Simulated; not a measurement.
**CdF3: what a guessed cell relaxes into**

Aim: relax a trial structure of CdF3 and see where it ends, then test the end with a random kick.

Program: an electronic-structure code. Level of theory: DFT PBE, scalar-relativistic, plane waves, PAW. These are calculated values, not measurements.

## (1) The structure to begin with

It takes space group Fm-3m (No. 225, cubic). The conventional cell has a = 6.792 Å, b = 6.792 Å, c = 6.792 Å, α = 90.00°, β = 90.00°, γ = 90.00°. Cd (site symmetry m-3m) is surrounded by 8 F at 2.94 Å. Around F (site symmetry -43m) lie 4 Cd at 2.94 Å and 4 F at 2.94 Å. F (site symmetry m-3m) is surrounded by 8 F at 2.94 Å.

As a file:

```xyz
4
Lattice="0.0000 3.3960 3.3960 3.3960 0.0000 3.3960 3.3960 3.3960 0.0000" Properties=species:S:1:pos:R:3 pbc="T T T"
Cd    0.0000    0.0000    0.0000
F     1.6980    1.6980    1.6980
F     5.0940    5.0940    5.0940
F     3.3960    3.3960    3.3960
```

The cell is invented: species swapped into a database cell of Sr3Ca (Fm-3m, No. 225), with F on the Sr sites and Cd on the Ca sites. Lengths come from tabulated atomic sizes and are only a guess.

## (2) The guess as it stands, on a coarse mesh

File input.yaml:

```yaml
crystal:
  lattice:
    - [0.0, 3.39597991, 3.39597991]
    - [3.39597991, 0.0, 3.39597991]
    - [3.39597991, 3.39597991, 0.0]
  atoms:
    - { symbol: Cd, position: [0.0, 0.0, 0.0] }
    - { symbol: F, position: [0.25, 0.25, 0.25] }
    - { symbol: F, position: [0.75, 0.75, 0.75] }
    - { symbol: F, position: [0.5, 0.5, 0.5] }
basis:
  ecutwfc: 420
kpoints:
  mp_grid: { grid: [4, 4, 4] }
hamiltonian:
  xc: pbe
scf:
  occupations: { method: gaussian, width: 0.1 }
  lower_state_search: "off"
output:
  forces: true
  stress: true
  eigenvalues: true
```

Command:

```sh
$ dft run input.yaml --threads 1 --pin off --max-ram 2048MiB --backend cpu --events-out ev --progress --plain --runs-dir out
```

Output, shortened:

```text
[...]
SCF converged after 9 iterations
Free energy (F): -10674.182866 eV
[...]
E sigma→0 (E₀):  -10674.140964 eV
Entropy (-TS):   -0.083805 eV (-20.951 meV/atom)
Fermi energy:    0.194719 eV
[...]
--- Forces (eV/Å), atoms counted from 1 ---
  atom   1  Cd    -0.00000000    -0.00000000    -0.00000000
  atom   2  F     -0.00000000     0.00000000    -0.00000000
  atom   3  F     -0.00000000     0.00000000     0.00000000
  atom   4  F      0.00000000     0.00000000     0.00000000
[...]
--- Stress (GPa, compression-positive) ---
      -12.681688       0.000000      -0.000000
       -0.000000     -12.681688       0.000000
        0.000000       0.000000     -12.681688
  P = ⅓ Tr σ = -12.6817 GPa (-126.817 kbar)
--- Band table (eV; the first three rows and the last of 8) ---
  k-point 0: bands = ["-100.4489", "-61.5280", "-61.5280", "-61.5280", "-19.1822", "-18.8838", "-18.7608", "-6.2576", "-6.2576", "-6.2576", "-6.2104", "-6.2104", "-0.5926", "-0.5926", "-0.5926", "-0.5179", "-0.5179", "-0.5179", "0.0336", "0.0336", "0.0336", "1.4681", "9.5756", "9.5756", "9.5756"]
[...]
```

Wall time 2.6 s (1 thread of Arm Neoverse N1, shared host); peak memory 0.37 GiB.

Read-out: pressure -12.7 GPa, largest force 0.00 eV/Å, gap on this mesh none (metal). A cheap, loose relaxation comes first.

## (3) Spin check on a coarse mesh

Changes to input.yaml since step 2:

```diff
@@ -7,5 +7,5 @@
     - { symbol: Cd, position: [0.0, 0.0, 0.0] }
-    - { symbol: F, position: [0.25, 0.25, 0.25] }
-    - { symbol: F, position: [0.75, 0.75, 0.75] }
-    - { symbol: F, position: [0.5, 0.5, 0.5] }
+    - { symbol: F, position: [0.25, 0.25, 0.25], spin: 1.0 }
+    - { symbol: F, position: [0.75, 0.75, 0.75], spin: 1.0 }
+    - { symbol: F, position: [0.5, 0.5, 0.5], spin: 1.0 }
 basis:
@@ -23 +23,4 @@
   eigenvalues: true
+  populations: true
+magnetization:
+  spin_polarized: true
```

Command:

```sh
$ dft run input.yaml --threads 1 --pin off --max-ram 2048MiB --backend cpu --events-out ev --progress --plain --runs-dir out
```

Output, shortened:

```text
[...]
SCF converged after 17 iterations
Magnetization: 1.0000 μB (21.0000 up, 20.0000 down)
Absolute magnetization: 1.1058 μB (∫|ρ↑−ρ↓|, with the PAW one-centre terms)
Spin contamination: 0.0057 ħ² per cell (⟨S²⟩ above its minimum at these occupations)
[...]
        0.000000     -12.648223       0.000000
       -0.000000       0.000000     -12.648223
  P = ⅓ Tr σ = -12.6482 GPa (-126.482 kbar)
--- Band table (eV; the first three rows and the last of 16) ---
[... band rows left out ...]
[...]
--- Löwdin populations: 4 sites ---
  site symbol       q [e]    m [muB]
     0     Cd     18.4602    -0.0380
     1      F      7.5439     0.2195
     2      F      7.5439     0.2195
     3      F      7.3297     0.6140
  spilling = 0.002982 (of n_electrons = 41.000000)
```

It took 7.8 s on 1 thread of Arm Neoverse N1, shared host; peak memory 0.37 GiB.

Per atom:

| atom | moment in the atom's sphere (μB) | Löwdin electrons |
| --- | --- | --- |
| Cd1 | -0.02 | 18.46 |
| F2 | 0.22 | 7.54 |
| F3 | 0.22 | 7.54 |
| F4 | 0.61 | 7.33 |

The same cell is solved with trial moments on F. The largest site moment that stays is 0.61 μB and the cell's total 1.00 μB. The workflow keeps spin only above 0.25 μB on a site, so spin is kept from here on.

## (4) Rough relaxation on the coarse mesh

Changes to input.yaml since step 3:

```diff
@@ -26 +26,6 @@
   spin_polarized: true
+relax:
+  adjacent_minimum: "off"
+  f_tol: 0.04
+  max_steps: 70
+  cell: { stress_tol: 0.4 }
```

Command:

```sh
$ dft run input.yaml --threads 1 --pin off --max-ram 2048MiB --backend cpu --events-out ev --progress --plain --runs-dir out
```

Output:

```text
Warning: RAYON_NUM_THREADS=1 ignored (pool sized by the plan → 1); use --threads N
Engine: dft, aarch64-unknown-linux-gnu
Pseudopotentials: kind: paw
Pseudopotential: Cd, paw, valence charge 20, recommended cutoff 420 eV (normal), Cd.paw
Pseudopotential: F, paw, valence charge 7, recommended cutoff 420 eV (normal), F.paw
Functional definition: PBE
  parameter kappa = 0.804
  parameter beta = 0.06672455060314922
  exchange = pbe_x(kappa = kappa, mu = beta*pi^2/3)
  correlation = pbe_c(beta = beta)
Crystal: 4 atoms, lattice volume = 78.329 Å³
Basis set: ecut = 420 eV, 1471 PW (Γ), exchange–correlation on 72×72×72 points (8 copies of the dense FFT grid, shifted against one another)
Bands: 27, of which v1, the nominal top of the filled ones, is band 21 counted from 1 (20 counted from 0)
Symmetry: 48 space group operations
Space group: Fm-3m (ITA 225), of the structure as read, at distance tolerance 4.3e-5 Å
Magnetic group: BNS 225.116 (UNI 1618), of the structure as read, at distance tolerance 4.3e-5 Å
k-points: 8 of 64
Non-local potential: Cd, projectors of the file, l = 0: 3, l = 1: 2, l = 2: 2, l = 3: 1
Non-local potential: F, projectors of the file, l = 0: 2, l = 1: 2, l = 2: 1
PAW form: soft (Blöchl's): semilocal exchange-correlation on the pseudo side does not see the compensation charge
PAW one-centre angular grid: Cd, 590 points (default); XC on 64 Gauss nodes
PAW one-centre angular grid: F, 110 points (default); XC on 64 Gauss nodes
Starting moments: Σ|m| = 3 μB on 3 of 4 sites
Initial wavefunctions: pseudopotential atomic-orbital guess
Functional: x = pbe(κ = 0.804, μ = 0.2195149727645171), c = pbe(β = 0.06672455060314922)
SCF iter   1: F=—  HF=-10684.874114 eV  |F-HF|=—  |Δ(HF+E_count)|=         —  Δρ=1.64e-1 (↑1.07e-1 ↓1.64e-1)  dr2=5.96e1  dr2_m=2.65e0  M=3.000 μB ∫|m|=3.155 μB  β_m=0.30  ethr=3.10e-3  ⟨swp⟩=6.0  Hψ=1962  notcnv=0
preconditioner: auto → Kerker (q_TF=auto, 2.449 Å⁻¹)  [metal: Δε(μ)=0.077 eV  Ē_g=15.359 eV  σ=0.100 eV  W_gap=0.40  n_scr=14 (ndim 8)  ℏωp=24.1 eV  f_vac=0.076  D(μ)=1.35/eV (n_scr^D=8)]
spin=Collinear: Kerker preconditioning applied to the charge; magnetization (m = ρ↑ − ρ↓) channel mixes plain (no charge-response kernel on spin).
SCF iter   2: F=—  HF=-10677.560541 eV  |F-HF|=—  |Δ(HF+E_count)|=    7.31e0  Δρ=1.17e-1 (↑7.41e-2 ↓1.17e-1)  dr2=2.28e1  dr2_m=1.94e0  M=1.295 μB ∫|m|=1.752 μB  β_m=0.30  ethr=3.10e-3  ⟨swp⟩=3.3  Hψ=1148  notcnv=0  defer=17
SCF iter   3: F=—  HF=-10675.147931 eV  |F-HF|=—  |Δ(HF+E_count)|=    2.41e0  Δρ=6.35e-2 (↑3.65e-2 ↓6.35e-2)  dr2=4.78e0  dr2_m=9.76e-1  M=1.031 μB ∫|m|=1.561 μB  β_m=0.30  ethr=3.10e-3  ⟨swp⟩=3.0  Hψ=946  notcnv=0  defer=27
SCF iter   4: F=—  HF=-10674.523894 eV  |F-HF|=—  |Δ(HF+E_count)|=   6.24e-1  Δρ=3.86e-2 (↑2.23e-2 ↓3.86e-2)  dr2=1.33e0  dr2_m=4.38e-1  M=1.001 μB ∫|m|=1.371 μB  β_m=0.30  ethr=3.10e-3  ⟨swp⟩=2.1  Hψ=851  notcnv=0  defer=28
SCF iter   5: F=—  HF=-10674.340223 eV  |F-HF|=—  |Δ(HF+E_count)|=   1.84e-1  Δρ=3.66e-2 (↑1.99e-2 ↓3.66e-2)  dr2=1.17e0  dr2_m=3.36e-1  M=1.000 μB ∫|m|=1.262 μB  β_m=0.30  ethr=3.10e-3  ⟨swp⟩=2.8  Hψ=729  notcnv=0  defer=28
SCF iter   6: F=—  HF=-10674.409518 eV  |F-HF|=—  |Δ(HF+E_count)|=   6.93e-2  Δρ=3.52e-2 (↑1.43e-2 ↓3.52e-2)  dr2=1.21e0  dr2_m=2.53e-1  M=1.000 μB ∫|m|=1.264 μB  β_m=0.30  ethr=2.84e-3  ⟨swp⟩=2.0  Hψ=653  notcnv=0  defer=32
SCF iter   7: F=—  HF=-10674.317974 eV  |F-HF|=—  |Δ(HF+E_count)|=   9.15e-2  Δρ=1.50e-2 (↑9.87e-3 ↓1.50e-2)  dr2=1.83e-1  dr2_m=8.04e-2  M=1.000 μB ∫|m|=1.198 μB  β_m=0.30  ethr=2.84e-3  ⟨swp⟩=1.9  Hψ=436  notcnv=0  defer=32
Mixer restart at iter 7: flushing history
spin-set hold released at iteration 7 (site moments contracting): the magnetisation degrees of freedom join the quasi-Newton model from the next iteration; the mixer history was flushed
SCF iter   8: F=—  HF=-10674.321678 eV  |F-HF|=—  |Δ(HF+E_count)|=   3.70e-3  Δρ=1.37e-2 (↑7.96e-3 ↓1.37e-2)  dr2=1.21e-1  dr2_m=5.95e-2  M=1.000 μB ∫|m|=1.167 μB  β_m=0.28  ethr=4.46e-4  ⟨swp⟩=1.9  Hψ=583  notcnv=0  defer=32
SCF iter   9: F=—  HF=-10674.319586 eV  |F-HF|=—  |Δ(HF+E_count)|=   2.09e-3  Δρ=6.76e-3 (↑6.19e-3 ↓6.76e-3)  dr2=1.70e-2  dr2_m=2.72e-2  M=1.000 μB ∫|m|=1.163 μB  β_m=0.18  ethr=2.95e-4  ⟨swp⟩=1.0  Hψ=410  notcnv=0  defer=32
SCF iter  10: F=—  HF=-10674.324153 eV  |F-HF|=—  |Δ(HF+E_count)|=   4.57e-3  Δρ=4.32e-3 (↑4.32e-3 ↓4.30e-3)  dr2=1.83e-3  dr2_m=1.29e-2  M=1.000 μB ∫|m|=1.145 μB  β_m=0.40  ethr=4.15e-5  ⟨swp⟩=1.0  Hψ=450  notcnv=0  defer=32
SCF iter  11: F=—  HF=-10674.329570 eV  |F-HF|=—  |Δ(HF+E_count)|=   5.42e-3  Δρ=9.33e-4 (↑6.28e-4 ↓9.33e-4)  dr2=8.20e-4  dr2_m=2.99e-4  M=1.000 μB ∫|m|=1.113 μB  β_m=0.62  ethr=4.46e-6  ⟨swp⟩=2.0  Hψ=679  notcnv=0  defer=32
SCF iter  12: F=—  HF=-10674.329783 eV  |F-HF|=—  |Δ(HF+E_count)|=   2.13e-4  Δρ=4.19e-4 (↑1.12e-4 ↓4.19e-4)  dr2=2.27e-4  dr2_m=2.35e-5  M=1.000 μB ∫|m|=1.106 μB  β_m=0.79  ethr=2.00e-6  ⟨swp⟩=1.7  Hψ=541  notcnv=0  defer=32
SCF iter  13: F=—  HF=-10674.329791 eV  |F-HF|=—  |Δ(HF+E_count)|=   7.53e-6  Δρ=1.04e-4 (↑4.29e-5 ↓1.04e-4)  dr2=1.95e-5  dr2_m=1.48e-6  M=1.000 μB ∫|m|=1.105 μB  β_m=0.90  ethr=5.54e-7  ⟨swp⟩=1.0  Hψ=400  notcnv=0  defer=32
SCF iter  14: F=—  HF=-10674.329915 eV  |F-HF|=—  |Δ(HF+E_count)|=   1.24e-4  Δρ=7.11e-5 (↑1.00e-5 ↓7.11e-5)  dr2=3.77e-6  dr2_m=1.01e-6  M=1.000 μB ∫|m|=1.105 μB  β_m=0.95  ethr=4.76e-8  ⟨swp⟩=1.5  Hψ=508  notcnv=0  defer=32
SCF iter  15: F=—  HF=-10674.329915 eV  |F-HF|=—  |Δ(HF+E_count)|=   4.92e-8  Δρ=5.22e-5 (↑5.08e-6 ↓5.22e-5)  dr2=2.67e-6  dr2_m=4.17e-7  M=1.000 μB ∫|m|=1.105 μB  β_m=0.97  ethr=9.19e-9  ⟨swp⟩=1.0  Hψ=400  notcnv=0  defer=32
SCF iter  16: F=—  HF=-10674.329914 eV  |F-HF|=—  |Δ(HF+E_count)|=   1.67e-7  Δρ=9.74e-6 (↑1.47e-6 ↓9.74e-6)  dr2=1.04e-7  dr2_m=1.30e-8  M=1.000 μB ∫|m|=1.105 μB  β_m=0.83  ethr=6.51e-9  ⟨swp⟩=1.0  Hψ=400  notcnv=0  defer=32
SCF iter  17: F=-10674.329914 eV  HF=-10674.329914 eV  |F-HF|=7.46e-11  |Δ(HF+E_count)|=   6.70e-9  Δρ=3.86e-7 (↑2.70e-7 ↓3.86e-7)  dr2=3.16e-10  dr2_m=1.03e-11  M=1.000 μB ∫|m|=1.105 μB  ethr=2.44e-10  ⟨swp⟩=9.6  Hψ=1568  notcnv=0
SCF 1 converged in 17 iterations: F = -10674.329914 eV  dr2 = 3.16e-10
relax step   1: F+E_penalty+E_count = -10674.32991440 eV  Δ(F+E_penalty+E_count) = +0.000e0 eV  max|allowed force component| = 2.024e-18 eV/Å  Δτ_max = 0.0000 Å  P = -12.648 GPa  Ω = 78.329 Å³  (17 SCF iters, dr2 threshold 1.00e-7 eV, accepted)
[... from here on, the SCF cycles and remarks between the steps are left out ...]
relax step   2: F+E_penalty+E_count = -10675.23090052 eV  Δ(F+E_penalty+E_count) = -9.010e-1 eV  max|allowed force component| = 2.515e-17 eV/Å  Δτ_max = 0.0000 Å  P = -12.650 GPa  Ω = 67.423 Å³  energy of the carried Pulay correction = +3.585e-2 eV  (10 SCF iters, dr2 threshold 4.00e-7 eV, accepted)
relax step   3: F+E_penalty+E_count = -10676.00569207 eV  Δ(F+E_penalty+E_count) = -7.748e-1 eV  max|allowed force component| = 3.643e-17 eV/Å  Δτ_max = 0.0000 Å  P = -10.802 GPa  Ω = 57.579 Å³  energy of the carried Pulay correction = +7.317e-2 eV  (10 SCF iters, dr2 threshold 4.00e-7 eV, accepted)
relax step   4: F+E_penalty+E_count = -10676.49210626 eV  Δ(F+E_penalty+E_count) = -4.864e-1 eV  max|allowed force component| = 3.701e-17 eV/Å  Δτ_max = 0.0000 Å  P = -3.579 GPa  Ω = 48.530 Å³  energy of the carried Pulay correction = +1.126e-1 eV  (9 SCF iters, dr2 threshold 4.00e-7 eV, accepted)
relax step   5: F+E_penalty+E_count = -10676.52995119 eV  Δ(F+E_penalty+E_count) = -3.784e-2 eV  max|allowed force component| = 1.966e-17 eV/Å  Δτ_max = 0.0000 Å  P = +0.491 GPa  Ω = 46.019 Å³  energy of the carried Pulay correction = +1.245e-1 eV  (8 SCF iters, dr2 threshold 4.00e-7 eV, accepted)
relax step   6: F+E_penalty+E_count = -10676.52907655 eV  Δ(F+E_penalty+E_count) = +8.746e-4 eV  max|allowed force component| = 3.007e-17 eV/Å  Δτ_max = 0.0000 Å  P = -0.001 GPa  Ω = 46.283 Å³  energy of the carried Pulay correction = +1.233e-1 eV  (7 SCF iters, dr2 threshold 4.00e-7 eV, accepted)
relax step   7: F+E_penalty+E_count = -10676.50886380 eV  Δ(F+E_penalty+E_count) = +2.021e-2 eV  max|allowed force component| = 3.469e-17 eV/Å  Δτ_max = 0.0000 Å  P = -0.743 GPa  Ω = 46.283 Å³  stress off target by 7.43e-1 GPa  SCF on the basis re-selected at this cell (its energy is not comparable with the rows above)  (7 SCF iters)
relax step   8: F+E_penalty+E_count = -10676.51176477 eV  Δ(F+E_penalty+E_count) = -2.901e-3 eV  max|allowed force component| = 2.313e-17 eV/Å  Δτ_max = 0.0000 Å  P = +0.061 GPa  Ω = 45.893 Å³  energy of the carried Pulay correction = +2.064e-3 eV  (7 SCF iters, dr2 threshold 4.00e-7 eV, accepted)
relax step   9: F+E_penalty+E_count = -10676.50912702 eV  Δ(F+E_penalty+E_count) = +2.638e-3 eV  max|allowed force component| = 4.163e-17 eV/Å  Δτ_max = 0.0000 Å  P = -0.017 GPa  Ω = 45.893 Å³  stress off target by 1.71e-2 GPa  SCF on the basis re-selected at this cell (its energy is not comparable with the rows above)  (5 SCF iters)
basis re-selected at this cell: Δ(F+E_penalty+E_count) = +2.638e-3 eV, ΔP = -0.078 GPa vs the last step (what re-selecting the basis moved, of the pressure what is left beyond the Pulay correction that the steps carried, after the strain that the cell walked since its last selection, with what the two solves' SCF thresholds leave and, on support functions, any second-order correction that the steps lacked; it is no measure of the basis error at this ecutwfc). This SCF's stress stands 1.71e-2 GPa from its target on what of the cell is left free (relax.cell.stress_tol is 4.00e-1 GPa) and its largest allowed force component is 4.16e-17 eV/Å (relax.f_tol is 4.00e-2 eV/Å): within both
SCF converged after 5 iterations
Magnetization: 1.0000 μB (21.0000 up, 20.0000 down)
Absolute magnetization: 1.0614 μB (∫|ρ↑−ρ↓|, with the PAW one-centre terms)
Spin contamination: 0.0024 ħ² per cell (⟨S²⟩ above its minimum at these occupations)
Per-site moments (μB) at R_I (Å): [(0.0163652570255885, 1.0151387021837142), (0.22234613561192573, 1.0151387021837142), (0.22234613561192573, 1.0151387021837142), (0.559472751515341, 1.0151387021837142)]
Free energy (F): -10676.509127 eV
Harris-Foulkes:  -10676.509127 eV  (|F-HF|=1.95e-10)
Internal energy: -10676.481015 eV  (E = F + TS)
E sigma→0 (E₀):  -10676.495071 eV
Entropy (-TS):   -0.028112 eV (-7.028 meV/atom)
Fermi energy:    6.228233 eV
--- Per-component energies (eV) ---
  E_band       = -509.482125
  E_kinetic    = 1117.024641
  E_local      = -4352.374678  (includes V_loc(G=0)·N_el)
  E_nonlocal   = 258.238996
  E_hartree    = 1866.001091
  E_xc         = -411.947782
  E_vxc        = -522.850816  (∫ρ·V_xc dr)
  E_paw        = -4686.429916  (= ΣΔE_a)
  E_vpaw       = -741.528669  (= ΣTr[D̂ρ^β])
  E_aug_tail   = 0.006097  (compensation charges beyond the density's cutoff)
  E_ewald      = -4466.999466
  E_smearing   = -0.028112  (= −TS)
  E_closure    = 0.000000  (closes the sum)
  Σ components = -10676.509127   (vs F -10676.509127, Δ=0.00e0)
--- Forces (eV/Å), atoms counted from 1 ---
  atom   1  Cd     0.00000000    -0.00000000     0.00000000
  atom   2  F      0.00000000     0.00000000     0.00000000
  atom   3  F     -0.00000000    -0.00000000    -0.00000000
  atom   4  F      0.00000000     0.00000000    -0.00000000
  max |Σ_I F_I| component: 1.85e-17 eV/Å
--- Stress (GPa, compression-positive) ---
       -0.017083       0.000000       0.000000
        0.000000      -0.017083       0.000000
        0.000000      -0.000000      -0.017083
  P = ⅓ Tr σ = -0.0171 GPa (-0.171 kbar)
--- Band table (eV; the first three rows and the last of 16) ---
  k-point 0 ↑: bands = ["-93.0018", "-54.0926", "-54.0926", "-54.0926", "-15.3579", "-14.0117", "-13.7149", "0.3936", "0.3936", "0.3936", "1.1080", "1.1080", "3.7140", "3.7140", "3.7140", "4.7859", "4.7859", "4.7859", "5.2247", "5.2247", "5.2247", "9.3058", "18.9775", "18.9775", "18.9775", "23.8902", "23.8902"]
[... 3 lines left out ...]
--- Relaxed structure (7 steps of the walk, 7 accepted, 2 SCFs on fresh bases) ---
  F+E_penalty+E_count = -10676.50912702 eV   max|allowed force component| = 4.163e-17 eV/Å   (the final SCF, on the basis selected at the relaxed cell)
  cell:  # Å, volume = 45.8926 Å³
    - [-4.1399881144949315e-34, 2.84165140834218, 2.84165140834218]
    - [2.84165140834218, -7.706751861987315e-34, 2.84165140834218]
    - [2.84165140834218, 2.84165140834218, -7.388289447698605e-34]
  atoms:
    - { symbol: Cd, position: [-4.102024184278715e-34, 3.828802051392464e-34, 3.4699210876553883e-34] }
    - { symbol: F, position: [0.25, 0.25, 0.25] }
    - { symbol: F, position: [0.75, 0.75, 0.75] }
    - { symbol: F, position: [0.5, 0.5, 0.5] }
--- Löwdin populations: 4 sites ---
  site symbol       q [e]    m [muB]
     0     Cd     18.4169     0.0002
     1      F      7.5533     0.2240
     2      F      7.5533     0.2240
     3      F      7.3541     0.5643
  spilling = 0.002985 (of n_electrons = 41.000000)
```

Run time: 42 s. Hardware: 1 thread of Arm Neoverse N1, shared host; peak memory 0.39 GiB.

Step by step:

| step | energy from step 1 (eV/cell) | largest force component (eV/Å) | pressure (GPa) | volume (Å³) |
| --- | --- | --- | --- | --- |
| 1 | 0.0000 | 0.0000 | -12.65 | 78.33 |
| 2 | -0.9010 | 0.0000 | -12.65 | 67.42 |
| 3 | -1.6758 | 0.0000 | -10.80 | 57.58 |
| 4 | -2.1622 | 0.0000 | -3.58 | 48.53 |
| 5 | -2.2000 | 0.0000 | 0.49 | 46.02 |
| 6 | -2.1992 | 0.0000 | 0.00 | 46.28 |
| 7 | -2.1789 | 0.0000 | -0.74 | 46.28 |
| 8 | -2.1819 | 0.0000 | 0.06 | 45.89 |
| 9 | -2.1792 | 0.0000 | -0.02 | 45.89 |

Step 1 is the start. Steps 7, 9 each repeat the geometry before them on a plane-wave basis chosen anew, so the energy can jump there without any move. The walk judges its steps with a correction for the finite basis (Pulay term) that this column leaves out, so accepted steps can climb here and lower ones be refused.

Lengths and angles in the start's conventional setting:

|  | before | after | change |
| --- | --- | --- | --- |
| a (Å) | 6.792 | 5.683 | -16.3 % |
| b (Å) | 6.792 | 5.683 | -16.3 % |
| c (Å) | 6.792 | 5.683 | -16.3 % |
| volume (Å³/atom) | 19.58 | 11.47 | -41.4 % |
| shortest distance (Å) | 2.941 | 2.461 | -16.3 % |
| space group (0.01 Å) | Fm-3m | Fm-3m | same |

The run keeps the 48 symmetry operations of the start, so it could not have lowered the symmetry.

By site:

| atom | moment in the atom's sphere (μB) | Löwdin electrons |
| --- | --- | --- |
| Cd1 | 0.02 | 18.42 |
| F2 | 0.22 | 7.55 |
| F3 | 0.22 | 7.55 |
| F4 | 0.56 | 7.35 |

## (5) Coarse relaxation, continued

The end of the coarse run is made exact in the group found at a tolerance of 0.06 Å and reduced to its primitive cell.

File input.yaml:

```yaml
crystal:
  lattice:
    - [0.0, 2.8416514083, 2.8416514083]
    - [2.8416514083, 0.0, 2.8416514083]
    - [2.8416514083, 2.8416514083, 0.0]
  atoms:
    - { symbol: Cd, position: [0.0, 0.0, 0.0] }
    - { symbol: F, position: [0.25, 0.25, 0.25], spin: 0.37 }
    - { symbol: F, position: [0.75, 0.75, 0.75], spin: 0.37 }
    - { symbol: F, position: [0.5, 0.5, 0.5], spin: 0.37 }
basis:
  ecutwfc: 420
kpoints:
  mp_grid: { grid: [6, 6, 6] }
hamiltonian:
  xc: pbe
scf:
  occupations: { method: gaussian, width: 0.1 }
  lower_state_search: "off"
output:
  forces: true
  stress: true
  eigenvalues: true
  populations: true
magnetization:
  spin_polarized: true
relax:
  adjacent_minimum: "off"
  f_tol: 0.04
  max_steps: 70
  cell: { stress_tol: 0.4 }
```

Command:

```sh
$ dft run input.yaml --threads 1 --pin off --max-ram 2048MiB --backend cpu --events-out ev --progress --plain --runs-dir out
```

Output, shortened:

```text
Warning: RAYON_NUM_THREADS=1 ignored (pool sized by the plan → 1); use --threads N
[...]
[... 4 set-up lines as earlier in the session ...]
[...]
Crystal: 4 atoms, lattice volume = 45.893 Å³
[...]
    - [2.8416514083, 2.8416514083, 0.0]
  atoms:
    - { symbol: Cd, position: [0.0, 0.0, 0.0] }
    - { symbol: F, position: [0.25, 0.25, 0.25] }
    - { symbol: F, position: [0.7499999999999999, 0.7499999999999999, 0.7499999999999999] }
    - { symbol: F, position: [0.5, 0.5, 0.5] }
--- Löwdin populations: 4 sites ---
  site symbol       q [e]    m [muB]
     0     Cd     18.4176     0.0001
     1      F      7.5536     0.2233
     2      F      7.5536     0.2233
     3      F      7.3529     0.5655
  spilling = 0.002981 (of n_electrons = 41.000000)
```

Wall time 10 s (1 thread of Arm Neoverse N1, shared host); peak memory 0.35 GiB.

Relaxation path:

| step | energy from step 1 (eV/cell) | largest force component (eV/Å) | pressure (GPa) | volume (Å³) |
| --- | --- | --- | --- | --- |
| 1 | 0.0000 | 0.0000 | 0.09 | 45.89 |
| 2 | 0.0000 | 0.0000 | 0.09 | 45.89 |

Step 1 is the start. Step 2 repeats the geometry before it on a plane-wave basis chosen anew for that cell, so its energy need not be comparable with the rows above.

Lengths and angles in the start's conventional setting:

|  | before | after | change |
| --- | --- | --- | --- |
| a (Å) | 5.683 | 5.683 | 0.0 % |
| b (Å) | 5.683 | 5.683 | 0.0 % |
| c (Å) | 5.683 | 5.683 | 0.0 % |
| volume (Å³/atom) | 11.47 | 11.47 | 0.0 % |
| shortest distance (Å) | 2.461 | 2.461 | 0.0 % |
| space group (0.01 Å) | Fm-3m | Fm-3m | same |

The run keeps the 48 symmetry operations of the start, so it could not have lowered the symmetry.

By site:

```
atom  moment in the atom's sphere (μB)  Löwdin electrons
 Cd1                              0.02             18.42
  F2                              0.22              7.55
  F3                              0.22              7.55
  F4                              0.56              7.35
```

(Continued in part 2 of 3.)
